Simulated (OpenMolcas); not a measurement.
# Au⁵⁺ among point charges: CASSCF and CASPT2 levels and susceptibility, part 2 of 2

Aim: the splitting of the states of Au⁵⁺ in the field of 5 point charges, its lowest levels with spin-orbit coupling and its magnetic susceptibility.

OpenMolcas 26.06; ANO-RCC-VTZP, DKH2, active space 6 electrons in 5 orbitals (5d), orbitals: per spin and parity. Surroundings: 5 point charges of -1.3 e arranged as a square pyramid (C4v), 1.86 Å from the ion, with the axial distance 1.674 Å. Earlier steps stand in the parts before.

### 7 CASPT2: IPEA 0.25, imaginary shift 0.1 (closed shells correlated: 4f 5s 5p)

a.inp

```
>>> COPY JOB001 $Project.JobIph
&CASPT2
Multistate=5 1 2 3 4 5
NoMult
Frozen=23
IPEA=0.25
Imaginary=0.1
MaxIter=60
WThr=0.0 0.3 0.05
PrWF=0.5
NoMix
>>> COPY JOB002 $Project.JobIph
&CASPT2
Multistate=45 1 2 3 4 5 6 7 8 9 10 11 12 13 14 15 16 17 18 19 20 21 22
23 24 25 26 27 28 29 30 31 32 33 34 35 36 37 38 39 40 41 42 43 44 45
NoMult
Frozen=23
IPEA=0.25
Imaginary=0.1
MaxIter=60
WThr=0.0 0.3 0.05
PrWF=0.5
NoMix
>>> COPY JOB003 $Project.JobIph
&CASPT2
Multistate=50 1 2 3 4 5 6 7 8 9 10 11 12 13 14 15 16 17 18 19 20 21 22
23 24 25 26 27 28 29 30 31 32 33 34 35 36 37 38 39 40 41 42 43 44 45 46
47 48 49 50
NoMult
Frozen=23
IPEA=0.25
Imaginary=0.1
MaxIter=60
WThr=0.0 0.3 0.05
PrWF=0.5
NoMix
```

The run is started by

```bash
$ OMP_NUM_THREADS=1 MOLCAS_MEM=1689 MOLCAS_PROJECT=a pymolcas a.inp > a.log
```

Log:

```text
Orbital specifications:
      -----------------------

      Symmetry species                           1
                                                 a
      Frozen orbitals                           23
      Inactive orbitals                         11
      Active orbitals                            5
      Secondary orbitals                        45
      Deleted orbitals                           0
      Number of basis functions                 84
Type of calculation                        SS-CASPT2
      Fock operator                              state-specific
      IPEA shift                                 0.25
      Real shift                                 0.00
      Imaginary shift                            0.10
      The input orbitals will be transformed to quasi-canonical
Reference energy:      -18997.1713024395
      E2 (Non-variational):      -0.4510780911
      Shift correction:          -0.0000985733
      E2 (Variational):          -0.4511766644
      Total energy:          -18997.6224791039
      Residual norm:              0.0000000725
      Reference weight:           0.94405
      Contributions to the CASPT2 correlation energy
      Active & Virtual Only:         -0.0932791127
      One Inactive Excited:          -0.1907857955
      Two Inactive Excited:          -0.1670131829
Reference energy:      -18997.1713024395
      E2 (Non-variational):      -0.4510780707
      Shift correction:          -0.0000985731
      E2 (Variational):          -0.4511766438
      Total energy:          -18997.6224790833
      Residual norm:              0.0000000725
      Reference weight:           0.94405
      Contributions to the CASPT2 correlation energy
      Active & Virtual Only:         -0.0932790919
      One Inactive Excited:          -0.1907857960
      Two Inactive Excited:          -0.1670131828
::    CASPT2 Root  1     Total energy: -18997.62247910
::    CASPT2 Root  2     Total energy: -18997.62247908
::    CASPT2 Root  3     Total energy: -18997.60785857
::    CASPT2 Root  4     Total energy: -18997.60783295
::    CASPT2 Root  5     Total energy: -18997.58022844
Orbital specifications:
      -----------------------

      Symmetry species                           1
                                                 a
      Frozen orbitals                           23
      Inactive orbitals                         11
      Active orbitals                            5
      Secondary orbitals                        45
      Deleted orbitals                           0
      Number of basis functions                 84
Type of calculation                        SS-CASPT2
      Fock operator                              state-specific
      IPEA shift                                 0.25
      Real shift                                 0.00
      Imaginary shift                            0.10
      The input orbitals will be transformed to quasi-canonical
Reference energy:      -18997.0926372263
      E2 (Non-variational):      -0.4542140631
      Shift correction:          -0.0000932327
      E2 (Variational):          -0.4543072957
      Total energy:          -18997.5469445220
      Residual norm:              0.0000004492
      Reference weight:           0.94419
      Contributions to the CASPT2 correlation energy
      Active & Virtual Only:         -0.0963250678
      One Inactive Excited:          -0.1901040382
      Two Inactive Excited:          -0.1677849571
Reference energy:      -18997.0926372263
      E2 (Non-variational):      -0.4542140553
      Shift correction:          -0.0000932326
      E2 (Variational):          -0.4543072880
      Total energy:          -18997.5469445142
      Residual norm:              0.0000004492
      Reference weight:           0.94419
      Contributions to the CASPT2 correlation energy
      Active & Virtual Only:         -0.0963250628
      One Inactive Excited:          -0.1901040341
      Two Inactive Excited:          -0.1677849584
::    CASPT2 Root  1     Total energy: -18997.54694452
::    CASPT2 Root  2     Total energy: -18997.54694451
::    CASPT2 Root  3     Total energy: -18997.54498036
::    CASPT2 Root  4     Total energy: -18997.53596349
::    CASPT2 Root  5     Total energy: -18997.53149121
::    CASPT2 Root  6     Total energy: -18997.53208062
::    CASPT2 Root  7     Total energy: -18997.53208063
::    CASPT2 Root  8     Total energy: -18997.52925618
::    CASPT2 Root  9     Total energy: -18997.52925618
::    CASPT2 Root 10     Total energy: -18997.52482302
::    CASPT2 Root 11     Total energy: -18997.52309054
::    CASPT2 Root 12     Total energy: -18997.52309055
::    CASPT2 Root 13     Total energy: -18997.51820033
::    CASPT2 Root 14     Total energy: -18997.51681254
::    CASPT2 Root 15     Total energy: -18997.51225976
::    CASPT2 Root 16     Total energy: -18997.51242427
::    CASPT2 Root 17     Total energy: -18997.51242426
::    CASPT2 Root 18     Total energy: -18997.50951908
::    CASPT2 Root 19     Total energy: -18997.50683156
::    CASPT2 Root 20     Total energy: -18997.50683156
::    CASPT2 Root 21     Total energy: -18997.50549199
::    CASPT2 Root 22     Total energy: -18997.50549199
::    CASPT2 Root 23     Total energy: -18997.50382758
::    CASPT2 Root 24     Total energy: -18997.50244299
::    CASPT2 Root 25     Total energy: -18997.48913183
::    CASPT2 Root 26     Total energy: -18997.49307810
::    CASPT2 Root 27     Total energy: -18997.48538500
::    CASPT2 Root 28     Total energy: -18997.48145331
::    CASPT2 Root 29     Total energy: -18997.48178620
::    CASPT2 Root 30     Total energy: -18997.48178620
Orbital specifications:
      -----------------------

      Symmetry species                           1
                                                 a
      Frozen orbitals                           23
      Inactive orbitals                         11
      Active orbitals                            5
      Secondary orbitals                        45
      Deleted orbitals                           0
      Number of basis functions                 84
Type of calculation                        SS-CASPT2
      Fock operator                              state-specific
      IPEA shift                                 0.25
      Real shift                                 0.00
      Imaginary shift                            0.10
      The input orbitals will be transformed to quasi-canonical
Reference energy:      -18997.0592673857
      E2 (Non-variational):      -0.4532877661
      Shift correction:          -0.0000918256
      E2 (Variational):          -0.4533795917
      Total energy:          -18997.5126469774
      Residual norm:              0.0000002298
      Reference weight:           0.94464
      Contributions to the CASPT2 correlation energy
      Active & Virtual Only:         -0.0979791874
      One Inactive Excited:          -0.1873380938
      Two Inactive Excited:          -0.1679704849
Reference energy:      -18997.0458743675
      E2 (Non-variational):      -0.4575712205
      Shift correction:          -0.0000970951
      E2 (Variational):          -0.4576683155
      Total energy:          -18997.5035426831
      Residual norm:              0.0000003957
      Reference weight:           0.94325
      Contributions to the CASPT2 correlation energy
      Active & Virtual Only:         -0.0981039926
      One Inactive Excited:          -0.1930083145
      Two Inactive Excited:          -0.1664589134
::    CASPT2 Root  1     Total energy: -18997.51264698
::    CASPT2 Root  2     Total energy: -18997.50354268
::    CASPT2 Root  3     Total energy: -18997.50354267
::    CASPT2 Root  4     Total energy: -18997.49690299
::    CASPT2 Root  5     Total energy: -18997.49024557
::    CASPT2 Root  6     Total energy: -18997.48877826
::    CASPT2 Root  7     Total energy: -18997.48877826
::    CASPT2 Root  8     Total energy: -18997.48946212
::    CASPT2 Root  9     Total energy: -18997.48926518
::    CASPT2 Root 10     Total energy: -18997.48030687
::    CASPT2 Root 11     Total energy: -18997.47832586
::    CASPT2 Root 12     Total energy: -18997.47832587
::    CASPT2 Root 13     Total energy: -18997.47649696
::    CASPT2 Root 14     Total energy: -18997.47014303
::    CASPT2 Root 15     Total energy: -18997.46762149
::    CASPT2 Root 16     Total energy: -18997.46984664
::    CASPT2 Root 17     Total energy: -18997.45807082
::    CASPT2 Root 18     Total energy: -18997.45807083
::    CASPT2 Root 19     Total energy: -18997.46024743
::    CASPT2 Root 20     Total energy: -18997.45875954
::    CASPT2 Root 21     Total energy: -18997.45932079
::    CASPT2 Root 22     Total energy: -18997.45932078
::    CASPT2 Root 23     Total energy: -18997.45199920
::    CASPT2 Root 24     Total energy: -18997.45074819
::    CASPT2 Root 25     Total energy: -18997.45074819
::    CASPT2 Root 26     Total energy: -18997.44455671
::    CASPT2 Root 27     Total energy: -18997.44373611
::    CASPT2 Root 28     Total energy: -18997.43018627
::    CASPT2 Root 29     Total energy: -18997.43343311
::    CASPT2 Root 30     Total energy: -18997.43343312
```

This run took 58 s in all on 1 thread, shared host.

SS-CASPT2: lowest energy less the reference's lowest, -0.4512 hartree; reference weights 0.932 to 0.945.

Spin-free states:

```
  state  degeneracy  E (cm-1)  free-ion L (%)
quintet           2         0         D (100)
quintet           1      3209         D (100)
quintet           1      3214         D (100)
quintet           1      9273         D (100)
triplet           2     16578          H (61)
triplet           1     17009          H (42)
triplet           1     18988          H (61)
triplet           2     19840          H (82)
triplet           1     19970          H (61)
triplet           2     20460          H (65)
triplet           1     21433          H (56)
triplet           2     21813          G (37)
triplet           1     22887          H (95)
triplet           1     23191          H (56)
singlet           1     24105          G (48)
triplet           2     24154          F (46)
triplet           1     24190          P (55)
triplet           1     24792          F (72)
triplet           2     25382          H (38)
triplet           2     25676          F (57)
triplet           1     26041         G (100)
singlet           2     26104          I (64)
triplet           1     26345          F (67)
singlet           1     27561          I (71)
```

With spin-orbit coupling:

```
E (cm-1)  Degeneracy  2S+1               g
       0           1     5                
      34           1     5                
      75           2     5  0.00 0.00 2.58
     410           1     5                
    1290           2     5  0.00 0.00 8.75
    3450           1     5                
    3710           1     5                
    7330           1     3                
    7580           2     5  0.00 0.00 3.93
    8850           1     5                
    9310           1     5                
   10070           1     5                
   10670           2     5  0.00 0.00 3.18
   11810           1     5                
   12840           2     5  0.00 0.00 0.20
   15160           1     5                
   15930           2     5  0.00 0.00 0.04
   16510           1     5                
   17700           1     3                
   18180           2     3  0.00 0.00 0.90
   18300           1     5                
   18540           1     3                
   21090           1     3                
   21220           1     3
```

Powder χT (cm³ K/mol): 0.18 at 2 K, 0.44 at 5 K, 0.89 at 10 K, 1.75 at 20 K, 3.25 at 50 K, 3.88 at 100 K, 4.10 at 150 K, 4.22 at 200 K, 4.31 at 250 K, 4.37 at 300 K.

### 8 The methods side by side

A. CASSCF
B. SS-CASPT2, IPEA 0.25, imaginary shift 0.1 (closed shells correlated: 4f 5s 5p)

```
method  ground state  first state of that spin (cm-1)  first gap with spin-orbit (cm-1)  χT at 300 K
     A       quintet                     quintet 3023                             116.8         4.46
     B       quintet                     quintet 3209                              33.9         4.37
```

### 9 What came out

This closing draws on all 2 parts.

| quantity | value |
| --- | --- |
| method | SS-CASPT2, IPEA 0.25, imaginary shift 0.1 (closed shells correlated: 4f 5s 5p) |
| spin-free ground state | quintet, 2-fold in its orbital part |
| first state of the same spin within the active space | quintet at 3210 cm⁻¹ |
| lowest level | 1-fold |
| next level | 33.9 cm⁻¹ |
| χT at 300 K | 4.37 cm³ K/mol |
| effective moment at 300 K | 5.91 μB |

Cost by method:

```
                                                 method  time of its own steps  time with the reference
                                              A. CASSCF                   27 s                     27 s
B. SS-CASPT2, IPEA 0.25, imaginary shift 0.1, +4f 5s 5p                   58 s                     85 s
```

Times are of one thread on a shared host.

**Reading.** The spin-free ground state (quintet) comes to 100 % from free-ion D terms and keeps the highest spin of the shell. χT at 300 K is 4.37, against 3.01 cm³ K/mol for the spin alone, so orbital moment adds to it. An active space of the d shell alone favours high spin; real ions in strong fields can be low spin. The field of point charges can differ much from that of real complexes. With metal d orbitals alone active, the gaps between spin states are rough; where two lie within a few thousand cm-1, their order is open. This is an electrostatic model: the charges have no orbitals.
